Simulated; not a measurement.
**SiGeH (doublet): PBE, BLYP, r2SCAN, PBE0, B3LYP over a scan of the distance Si1–Ge2, cc-pVTZ**

How well do these functionals follow the top wave-function level for SiGeH (doublet) over a scan of the distance Si1–Ge2?

Method: cc-pVTZ, all electrons in the functionals; program: unnamed code, Gaussian basis.

The runs, in order: PBE, BLYP, r2SCAN, PBE0, B3LYP, at 1.973 Å; 2.190 Å; 2.372 Å; 2.988 Å; 4.080 Å; 6.059 Å.

1 further run of the same task is left out (for a known fault of the program). Runs told in other sessions of the task aren't counted.

### Step 1. The system

The geometry derives from a PBE0/def2-TZVP stationary point (not a proven minimum). One bond is set to the value named and the two fragments are kept rigid. No spin-orbit coupling is included. The filled d shell of Ge may be among the frozen orbitals whatever the setting's name suggests.

3 atoms, charge 0, spin multiplicity 2.

Atoms are counted from 1 here; the program's logs count them from 0.

Bond lengths: Si1–Ge2 1.973 Å, Si1–H3 1.495 Å. Angles: Ge2–Si1–H3 180.0°.

No dispersion term is added. B3LYP takes the VWN-RPA correlation.

The geometry shown and the zero of energy belong to the point 1.973 Å. The yardstick, UCCSDT(Q), and other wave-function levels (R restricted, U unrestricted, valence and pair active spaces) come from earlier runs.

### Step 2. PBE, 1.973 Å

in.yaml reads:

```yaml
crystal:
  periodic: [false, false, false]
  atoms:
    - {symbol: Si, position_ang: [0.000000, 0.000000, 0.159197]}
    - {symbol: Ge, position_ang: [0.000000, 0.000000, -1.813803]}
    - {symbol: H, position_ang: [0.000000, 0.000000, 1.654607]}
basis:
  gaussian: {orbitals: cc-pVTZ}
magnetization: {spin_polarized: true, initial_magnetization: 1}
hamiltonian: {xc: {name: PBE}}
output: {orbitals: {seedname: orbitals}}
```

Run with:

```sh
dft run in.yaml --threads 1 --pin off --events-out ev --progress --plain --max-ram 4096MiB --backend cpu
```

The log of the run, cut to the lines that bear on the results:

```text
Functional definition: PBE
  name "PBE"
  cite "Perdew, Burke & Ernzerhof, Phys. Rev. Lett. 77, 3865 (1996) doi:10.1103/PhysRevLett.77.3865"
  parent pbe
[...]
692 factors; their error is unknown
[...]
mean field -64397.60616472 eV, -2366.5683762884 hartree, gradient 3.5e-5 eV, S^2 0.754303; 4 other end points of the search recorded, 0 dependent functions left out
reference -64397.60619324 eV, -2366.5683773362 hartree; 24, 23 occupied and 67, 68 virtual orbitals, 692 factors
Total energy: -64397.60619324 eV, -2366.5683773362 hartree
```

Wall time 5.5 s (1 thread of AMD EPYC 7R13, shared host); peak memory 0.27 GiB.

From the report: ⟨S²⟩ of the determinant 0.754 (pure doublet: 0.75).

### Step 3. PBE, 2.190 Å

in.yaml reads:

```yaml
crystal:
  periodic: [false, false, false]
  atoms:
    - {symbol: Si, position_ang: [0.000000, 0.000000, 0.231514]}
    - {symbol: Ge, position_ang: [0.000000, 0.000000, -1.958437]}
    - {symbol: H, position_ang: [0.000000, 0.000000, 1.726924]}
basis:
  gaussian: {orbitals: cc-pVTZ}
magnetization: {spin_polarized: true, initial_magnetization: 1}
hamiltonian: {xc: {name: PBE}}
output: {orbitals: {seedname: orbitals}}
```

Same command.

The log of the run, cut to the lines that bear on the results:

```text
Functional definition: PBE
  name "PBE"
  cite "Perdew, Burke & Ernzerhof, Phys. Rev. Lett. 77, 3865 (1996) doi:10.1103/PhysRevLett.77.3865"
  parent pbe
[...]
692 factors; their error is unknown
[...]
mean field -64398.23761328 eV, -2366.5915815949 hartree, gradient 4.6e-5 eV, S^2 0.754546; 3 other end points of the search recorded, 0 dependent functions left out
reference -64398.23764250 eV, -2366.5915826687 hartree; 24, 23 occupied and 67, 68 virtual orbitals, 692 factors
Total energy: -64398.23764250 eV, -2366.5915826687 hartree
```

Run time: 3.4 s. Hardware: 1 thread of AMD EPYC 7R13, shared host; peak memory 0.27 GiB.

From the report: ⟨S²⟩ of the determinant 0.755 (pure doublet: 0.75).

From 1.973 Å: -0.631 eV.

### Step 4. PBE, 2.372 Å

in.yaml reads:

```yaml
crystal:
  periodic: [false, false, false]
  atoms:
    - {symbol: Si, position_ang: [0.000000, 0.000000, 0.292197]}
    - {symbol: Ge, position_ang: [0.000000, 0.000000, -2.079803]}
    - {symbol: H, position_ang: [0.000000, 0.000000, 1.787607]}
basis:
  gaussian: {orbitals: cc-pVTZ}
magnetization: {spin_polarized: true, initial_magnetization: 1}
hamiltonian: {xc: {name: PBE}}
output: {orbitals: {seedname: orbitals}}
```

The command is unchanged.

The log of the run, cut to the lines that bear on the results:

```text
Functional definition: PBE
  name "PBE"
  cite "Perdew, Burke & Ernzerhof, Phys. Rev. Lett. 77, 3865 (1996) doi:10.1103/PhysRevLett.77.3865"
  parent pbe
[...]
692 factors; their error is unknown
[...]
mean field -64398.09603321 eV, -2366.5863786232 hartree, gradient 2.6e-5 eV, S^2 0.755359; 5 other end points of the search recorded, 0 dependent functions left out
reference -64398.09606296 eV, -2366.5863797166 hartree; 24, 23 occupied and 67, 68 virtual orbitals, 692 factors
Total energy: -64398.09606296 eV, -2366.5863797166 hartree
```

Wall time 4.1 s (1 thread of AMD EPYC 7R13, shared host); peak memory 0.27 GiB.

From the report: ⟨S²⟩ of the determinant 0.755 (pure doublet: 0.75).

From 1.973 Å: -0.490 eV.

### Step 5. PBE, 2.988 Å

in.yaml reads:

```yaml
crystal:
  periodic: [false, false, false]
  atoms:
    - {symbol: Si, position_ang: [0.000000, 0.000000, 0.497530]}
    - {symbol: Ge, position_ang: [0.000000, 0.000000, -2.490470]}
    - {symbol: H, position_ang: [0.000000, 0.000000, 1.992940]}
basis:
  gaussian: {orbitals: cc-pVTZ}
magnetization: {spin_polarized: true, initial_magnetization: 1}
hamiltonian: {xc: {name: PBE}}
output: {orbitals: {seedname: orbitals}}
```

The command is unchanged.

The log of the run, cut to the lines that bear on the results:

```text
Functional definition: PBE
  name "PBE"
  cite "Perdew, Burke & Ernzerhof, Phys. Rev. Lett. 77, 3865 (1996) doi:10.1103/PhysRevLett.77.3865"
  parent pbe
[...]
692 factors; their error is unknown
[...]
mean field -64396.57478997 eV, -2366.5304739652 hartree, gradient 2.2e-5 eV, S^2 1.329028; 14 other end points of the search recorded, 0 dependent functions left out
reference -64396.57482262 eV, -2366.5304751651 hartree; 24, 23 occupied and 67, 68 virtual orbitals, 692 factors
Total energy: -64396.57482262 eV, -2366.5304751651 hartree
```

Wall time 16 s (1 thread of AMD EPYC 7R13, shared host); peak memory 0.27 GiB.

From the report: ⟨S²⟩ of the determinant 1.329 (pure doublet: 0.75). The determinant of PBE (⟨S²⟩ 1.33) is far from a pure spin state, so its energy mixes those of several spin states; that is harmless only where they are near-degenerate.

From 1.973 Å: +1.031 eV.

### Step 6. PBE, 4.080 Å

in.yaml reads:

```yaml
crystal:
  periodic: [false, false, false]
  atoms:
    - {symbol: Si, position_ang: [0.000000, 0.000000, 0.861530]}
    - {symbol: Ge, position_ang: [0.000000, 0.000000, -3.218470]}
    - {symbol: H, position_ang: [0.000000, 0.000000, 2.356940]}
basis:
  gaussian: {orbitals: cc-pVTZ}
magnetization: {spin_polarized: true, initial_magnetization: 1}
hamiltonian: {xc: {name: PBE}}
output: {orbitals: {seedname: orbitals}}
```

Same command.

The log of the run, cut to the lines that bear on the results:

```text
Functional definition: PBE
  name "PBE"
  cite "Perdew, Burke & Ernzerhof, Phys. Rev. Lett. 77, 3865 (1996) doi:10.1103/PhysRevLett.77.3865"
  parent pbe
[...]
692 factors; their error is unknown
[...]
mean field -64395.39961899 eV, -2366.4872872282 hartree, gradient 2.3e-6 eV, S^2 1.731572; 17 other end points of the search recorded, 0 dependent functions left out
reference -64395.39965481 eV, -2366.4872885446 hartree; 24, 23 occupied and 67, 68 virtual orbitals, 692 factors
Total energy: -64395.39965481 eV, -2366.4872885446 hartree
```

It took 21 s on 1 thread of AMD EPYC 7R13, shared host; peak memory 0.27 GiB.

From the report: ⟨S²⟩ of the determinant 1.732 (pure doublet: 0.75). The determinant of PBE (⟨S²⟩ 1.73) is far from a pure spin state, so its energy mixes those of several spin states; that is harmless only where they are near-degenerate.

From 1.973 Å: +2.207 eV.

### Step 7. PBE, 6.059 Å

in.yaml reads:

```yaml
crystal:
  periodic: [false, false, false]
  atoms:
    - {symbol: Si, position_ang: [0.000000, 0.000000, 1.521197]}
    - {symbol: Ge, position_ang: [0.000000, 0.000000, -4.537803]}
    - {symbol: H, position_ang: [0.000000, 0.000000, 3.016607]}
basis:
  gaussian: {orbitals: cc-pVTZ}
magnetization: {spin_polarized: true, initial_magnetization: 1}
hamiltonian: {xc: {name: PBE}}
output: {orbitals: {seedname: orbitals}}
```

Same command.

The log of the run, cut to the lines that bear on the results:

```text
Functional definition: PBE
  name "PBE"
  cite "Perdew, Burke & Ernzerhof, Phys. Rev. Lett. 77, 3865 (1996) doi:10.1103/PhysRevLett.77.3865"
  parent pbe
[...]
692 factors; their error is unknown
[...]
mean field -64395.22125565 eV, -2366.4807324966 hartree, gradient 2.3e-6 eV, S^2 1.757198; 18 other end points of the search recorded, 0 dependent functions left out
reference -64395.22129649 eV, -2366.4807339973 hartree; 24, 23 occupied and 67, 68 virtual orbitals, 692 factors
Total energy: -64395.22129649 eV, -2366.4807339973 hartree
```

Run time: 34 s. Hardware: 1 thread of AMD EPYC 7R13, shared host; peak memory 0.27 GiB.

From the report: ⟨S²⟩ of the determinant 1.757 (pure doublet: 0.75). The determinant of PBE (⟨S²⟩ 1.76) is far from a pure spin state, so its energy mixes those of several spin states; that is harmless only where they are near-degenerate.

From 1.973 Å: +2.385 eV.

### Step 8. BLYP, 1.973 Å

in.yaml reads:

```yaml
crystal:
  periodic: [false, false, false]
  atoms:
    - {symbol: Si, position_ang: [0.000000, 0.000000, 0.159197]}
    - {symbol: Ge, position_ang: [0.000000, 0.000000, -1.813803]}
    - {symbol: H, position_ang: [0.000000, 0.000000, 1.654607]}
basis:
  gaussian: {orbitals: cc-pVTZ}
magnetization: {spin_polarized: true, initial_magnetization: 1}
hamiltonian: {xc: {name: BLYP}}
```

The command is unchanged.

The log of the run, cut to the lines that bear on the results:

```text
Functional definition: BLYP
  name "BLYP"
  cite "Becke, Phys. Rev. A 38, 3098 (1988) doi:10.1103/PhysRevA.38.3098"
  cite "Lee, Yang & Parr, Phys. Rev. B 37, 785 (1988) doi:10.1103/PhysRevB.37.785"
[...]
692 factors; their error is unknown
[...]
mean field -64411.89215663 eV, -2367.0933768076 hartree, gradient 3.2e-5 eV, S^2 0.752791; 4 other end points of the search recorded, 0 dependent functions left out
reference -64411.89240674 eV, -2367.0933859989 hartree; 24, 23 occupied and 67, 68 virtual orbitals, 692 factors
Total energy: -64411.89240674 eV, -2367.0933859989 hartree
```

It took 5.5 s on 1 thread of AMD EPYC 7R13, shared host; peak memory 0.27 GiB.

From the report: ⟨S²⟩ of the determinant 0.753 (pure doublet: 0.75).

### Step 9. BLYP, 2.190 Å

in.yaml reads:

```yaml
crystal:
  periodic: [false, false, false]
  atoms:
    - {symbol: Si, position_ang: [0.000000, 0.000000, 0.231514]}
    - {symbol: Ge, position_ang: [0.000000, 0.000000, -1.958437]}
    - {symbol: H, position_ang: [0.000000, 0.000000, 1.726924]}
basis:
  gaussian: {orbitals: cc-pVTZ}
magnetization: {spin_polarized: true, initial_magnetization: 1}
hamiltonian: {xc: {name: BLYP}}
```

The command is unchanged.

The log of the run, cut to the lines that bear on the results:

```text
Functional definition: BLYP
  name "BLYP"
  cite "Becke, Phys. Rev. A 38, 3098 (1988) doi:10.1103/PhysRevA.38.3098"
  cite "Lee, Yang & Parr, Phys. Rev. B 37, 785 (1988) doi:10.1103/PhysRevB.37.785"
[...]
692 factors; their error is unknown
[...]
mean field -64412.56486584 eV, -2367.1180984149 hartree, gradient 3.5e-5 eV, S^2 0.752877; 3 other end points of the search recorded, 0 dependent functions left out
reference -64412.56512123 eV, -2367.1181078005 hartree; 24, 23 occupied and 67, 68 virtual orbitals, 692 factors
Total energy: -64412.56512123 eV, -2367.1181078005 hartree
```

It took 3.2 s on 1 thread of AMD EPYC 7R13, shared host; peak memory 0.27 GiB.

From the report: ⟨S²⟩ of the determinant 0.753 (pure doublet: 0.75).

From 1.973 Å: -0.673 eV.

### Step 10. BLYP, 2.372 Å

in.yaml reads:

```yaml
crystal:
  periodic: [false, false, false]
  atoms:
    - {symbol: Si, position_ang: [0.000000, 0.000000, 0.292197]}
    - {symbol: Ge, position_ang: [0.000000, 0.000000, -2.079803]}
    - {symbol: H, position_ang: [0.000000, 0.000000, 1.787607]}
basis:
  gaussian: {orbitals: cc-pVTZ}
magnetization: {spin_polarized: true, initial_magnetization: 1}
hamiltonian: {xc: {name: BLYP}}
```

Same command.

The log of the run, cut to the lines that bear on the results:

```text
Functional definition: BLYP
  name "BLYP"
  cite "Becke, Phys. Rev. A 38, 3098 (1988) doi:10.1103/PhysRevA.38.3098"
  cite "Lee, Yang & Parr, Phys. Rev. B 37, 785 (1988) doi:10.1103/PhysRevB.37.785"
[...]
692 factors; their error is unknown
[...]
mean field -64412.46802365 eV, -2367.1145395301 hartree, gradient 4.2e-6 eV, S^2 0.753049; 3 other end points of the search recorded, 0 dependent functions left out
reference -64412.46828295 eV, -2367.1145490593 hartree; 24, 23 occupied and 67, 68 virtual orbitals, 692 factors
Total energy: -64412.46828295 eV, -2367.1145490593 hartree
```

Wall time 3.4 s (1 thread of AMD EPYC 7R13, shared host); peak memory 0.27 GiB.

From the report: ⟨S²⟩ of the determinant 0.753 (pure doublet: 0.75).

From 1.973 Å: -0.576 eV.

### Step 11. BLYP, 2.988 Å

in.yaml reads:

```yaml
crystal:
  periodic: [false, false, false]
  atoms:
    - {symbol: Si, position_ang: [0.000000, 0.000000, 0.497530]}
    - {symbol: Ge, position_ang: [0.000000, 0.000000, -2.490470]}
    - {symbol: H, position_ang: [0.000000, 0.000000, 1.992940]}
basis:
  gaussian: {orbitals: cc-pVTZ}
magnetization: {spin_polarized: true, initial_magnetization: 1}
hamiltonian: {xc: {name: BLYP}}
```

The command is unchanged.

The log of the run, cut to the lines that bear on the results:

```text
Functional definition: BLYP
  name "BLYP"
  cite "Becke, Phys. Rev. A 38, 3098 (1988) doi:10.1103/PhysRevA.38.3098"
  cite "Lee, Yang & Parr, Phys. Rev. B 37, 785 (1988) doi:10.1103/PhysRevB.37.785"
[...]
692 factors; their error is unknown
[...]
mean field -64411.06779547 eV, -2367.0630820938 hartree, gradient 6.3e-6 eV, S^2 1.151247; 14 other end points of the search recorded, 0 dependent functions left out
reference -64411.06806533 eV, -2367.0630920108 hartree; 24, 23 occupied and 67, 68 virtual orbitals, 692 factors
Total energy: -64411.06806533 eV, -2367.0630920108 hartree
```

Wall time 20 s (1 thread of AMD EPYC 7R13, shared host); peak memory 0.27 GiB.

From the report: ⟨S²⟩ of the determinant 1.151 (pure doublet: 0.75).

From 1.973 Å: +0.824 eV.

### Step 12. BLYP, 4.080 Å

in.yaml reads:

```yaml
crystal:
  periodic: [false, false, false]
  atoms:
    - {symbol: Si, position_ang: [0.000000, 0.000000, 0.861530]}
    - {symbol: Ge, position_ang: [0.000000, 0.000000, -3.218470]}
    - {symbol: H, position_ang: [0.000000, 0.000000, 2.356940]}
basis:
  gaussian: {orbitals: cc-pVTZ}
magnetization: {spin_polarized: true, initial_magnetization: 1}
hamiltonian: {xc: {name: BLYP}}
```

The command is unchanged.

The log of the run, cut to the lines that bear on the results:

```text
Functional definition: BLYP
  name "BLYP"
  cite "Becke, Phys. Rev. A 38, 3098 (1988) doi:10.1103/PhysRevA.38.3098"
  cite "Lee, Yang & Parr, Phys. Rev. B 37, 785 (1988) doi:10.1103/PhysRevB.37.785"
[...]
692 factors; their error is unknown
[...]
mean field -64409.97256696 eV, -2367.0228331884 hartree, gradient 2.6e-6 eV, S^2 1.712914; 17 other end points of the search recorded, 0 dependent functions left out
reference -64409.97285770 eV, -2367.0228438728 hartree; 24, 23 occupied and 67, 68 virtual orbitals, 692 factors
Total energy: -64409.97285770 eV, -2367.0228438728 hartree
```

Run time: 22 s. Hardware: 1 thread of AMD EPYC 7R13, shared host; peak memory 0.27 GiB.

From the report: ⟨S²⟩ of the determinant 1.713 (pure doublet: 0.75). The determinant of BLYP (⟨S²⟩ 1.71) is far from a pure spin state, so its energy mixes those of several spin states; that is harmless only where they are near-degenerate.

From 1.973 Å: +1.920 eV.

### Step 13. BLYP, 6.059 Å

in.yaml reads:

```yaml
crystal:
  periodic: [false, false, false]
  atoms:
    - {symbol: Si, position_ang: [0.000000, 0.000000, 1.521197]}
    - {symbol: Ge, position_ang: [0.000000, 0.000000, -4.537803]}
    - {symbol: H, position_ang: [0.000000, 0.000000, 3.016607]}
basis:
  gaussian: {orbitals: cc-pVTZ}
magnetization: {spin_polarized: true, initial_magnetization: 1}
hamiltonian: {xc: {name: BLYP}}
```

The command is unchanged.

The log of the run, cut to the lines that bear on the results:

```text
Functional definition: BLYP
  name "BLYP"
  cite "Becke, Phys. Rev. A 38, 3098 (1988) doi:10.1103/PhysRevA.38.3098"
  cite "Lee, Yang & Parr, Phys. Rev. B 37, 785 (1988) doi:10.1103/PhysRevB.37.785"
[...]
692 factors; their error is unknown
[...]
mean field -64409.81797541 eV, -2367.0171520537 hartree, gradient 1.8e-6 eV, S^2 1.755017; 16 other end points of the search recorded, 0 dependent functions left out
reference -64409.81830282 eV, -2367.0171640856 hartree; 24, 23 occupied and 67, 68 virtual orbitals, 692 factors
Total energy: -64409.81830282 eV, -2367.0171640856 hartree
```

Run time: 37 s. Hardware: 1 thread of AMD EPYC 7R13, shared host; peak memory 0.27 GiB.

From the report: ⟨S²⟩ of the determinant 1.755 (pure doublet: 0.75). The determinant of BLYP (⟨S²⟩ 1.76) is far from a pure spin state, so its energy mixes those of several spin states; that is harmless only where they are near-degenerate.

From 1.973 Å: +2.074 eV.

### Step 14. r2SCAN, 1.973 Å

in.yaml reads:

```yaml
crystal:
  periodic: [false, false, false]
  atoms:
    - {symbol: Si, position_ang: [0.000000, 0.000000, 0.159197]}
    - {symbol: Ge, position_ang: [0.000000, 0.000000, -1.813803]}
    - {symbol: H, position_ang: [0.000000, 0.000000, 1.654607]}
basis:
  gaussian: {orbitals: cc-pVTZ}
magnetization: {spin_polarized: true, initial_magnetization: 1}
hamiltonian: {xc: {name: r2SCAN}}
```

Launched as before.

The log of the run, cut to the lines that bear on the results:

```text
Functional definition: r2SCAN
  name "r2SCAN"
  cite "Furness, Kaplan, Ning, Perdew & Sun, J. Phys. Chem. Lett. 11, 8208 (2020) doi:10.1021/acs.jpclett.0c02405"
  cite "Furness, Kaplan, Ning, Perdew & Sun, J. Phys. Chem. Lett. 11, 9248 (2020) doi:10.1021/acs.jpclett.0c03077"
  parent r2scan
[...]
692 factors; their error is unknown
[...]
mean field -64409.13270159 eV, -2366.9919687054 hartree, gradient 6.5e-5 eV, S^2 0.759243; 7 other end points of the search recorded, 0 dependent functions left out
reference -64409.13271279 eV, -2366.9919691168 hartree; 24, 23 occupied and 67, 68 virtual orbitals, 692 factors
Total energy: -64409.13271279 eV, -2366.9919691168 hartree
```

It took 15 s on 1 thread of AMD EPYC 7R13, shared host; peak memory 0.27 GiB.

From the report: ⟨S²⟩ of the determinant 0.759 (pure doublet: 0.75).

### Step 15. r2SCAN, 2.190 Å

in.yaml reads:

```yaml
crystal:
  periodic: [false, false, false]
  atoms:
    - {symbol: Si, position_ang: [0.000000, 0.000000, 0.231514]}
    - {symbol: Ge, position_ang: [0.000000, 0.000000, -1.958437]}
    - {symbol: H, position_ang: [0.000000, 0.000000, 1.726924]}
basis:
  gaussian: {orbitals: cc-pVTZ}
magnetization: {spin_polarized: true, initial_magnetization: 1}
hamiltonian: {xc: {name: r2SCAN}}
output: {forces: true}
```

Launched as before.

The log of the run:

```text
Functional definition: r2SCAN
  name "r2SCAN"
  cite "Furness, Kaplan, Ning, Perdew & Sun, J. Phys. Chem. Lett. 11, 8208 (2020) doi:10.1021/acs.jpclett.0c02405"
  cite "Furness, Kaplan, Ning, Perdew & Sun, J. Phys. Chem. Lett. 11, 9248 (2020) doi:10.1021/acs.jpclett.0c03077"
  parent r2scan
  parameter k0 = 0.174
  parameter k1 = 0.065
  parameter a1 = 4.9479
  exchange = r2scan_x(k0 = k0, k1 = k1, a1 = a1)
  correlation = r2scan_c
692 factors; their error is unknown
mean field evaluation 1: about -64409.0793 eV, gradient 1.0e1 eV
mean field evaluation 2: about -64408.9361 eV, gradient 1.1e1 eV
mean field evaluation 4: about -64409.6935 eV, gradient 1.3e0 eV
mean field evaluation 8: about -64409.7101 eV, gradient 4.1e-2 eV
mean field evaluation 16: about -64409.6863 eV, gradient 1.3e-3 eV
mean field evaluation 32: about -64409.6863 eV, gradient 3.1e-3 eV
mean field -64409.68630986 eV, -2367.0123134339 hartree, gradient 7.8e-6 eV, S^2 0.760164; 4 other end points of the search recorded, 0 dependent functions left out
the calculation of the forces begins
reference -64409.68632127 eV, -2367.0123138531 hartree; 24, 23 occupied and 67, 68 virtual orbitals, 692 factors
Total energy: -64409.68632127 eV, -2367.0123138531 hartree
Atom 0 at     0.000000     0.000000     0.231514 Å, force    -0.000000     0.000000     0.008850 eV/Å
Atom 1 at     0.000000     0.000000    -1.958437 Å, force     0.000000    -0.000000    -0.069624 eV/Å
Atom 2 at     0.000000     0.000000     1.726924 Å, force     0.000000     0.000000     0.060773 eV/Å
Dipole moment:    -0.000000    -0.000000     0.129518 e Å
```

Wall time 11 s (1 thread of AMD EPYC 7R13, shared host); peak memory 0.27 GiB.

From the report: ⟨S²⟩ of the determinant 0.760 (pure doublet: 0.75).

From 1.973 Å: -0.554 eV.

### Step 16. r2SCAN, 2.372 Å

in.yaml reads:

```yaml
crystal:
  periodic: [false, false, false]
  atoms:
    - {symbol: Si, position_ang: [0.000000, 0.000000, 0.292197]}
    - {symbol: Ge, position_ang: [0.000000, 0.000000, -2.079803]}
    - {symbol: H, position_ang: [0.000000, 0.000000, 1.787607]}
basis:
  gaussian: {orbitals: cc-pVTZ}
magnetization: {spin_polarized: true, initial_magnetization: 1}
hamiltonian: {xc: {name: r2SCAN}}
```

Same command.

The log of the run, cut to the lines that bear on the results:

```text
Functional definition: r2SCAN
  name "r2SCAN"
  cite "Furness, Kaplan, Ning, Perdew & Sun, J. Phys. Chem. Lett. 11, 8208 (2020) doi:10.1021/acs.jpclett.0c02405"
  cite "Furness, Kaplan, Ning, Perdew & Sun, J. Phys. Chem. Lett. 11, 9248 (2020) doi:10.1021/acs.jpclett.0c03077"
  parent r2scan
[...]
692 factors; their error is unknown
[...]
mean field -64409.47654240 eV, -2367.0046046220 hartree, gradient 3.2e-6 eV, S^2 0.783451; 8 other end points of the search recorded, 0 dependent functions left out
reference -64409.47655400 eV, -2367.0046050483 hartree; 24, 23 occupied and 67, 68 virtual orbitals, 692 factors
Total energy: -64409.47655400 eV, -2367.0046050483 hartree
```

Run time: 20 s. Hardware: 1 thread of AMD EPYC 7R13, shared host; peak memory 0.27 GiB.

From the report: ⟨S²⟩ of the determinant 0.783 (pure doublet: 0.75).

From 1.973 Å: -0.344 eV.

(Continued in part 2 of 3.)
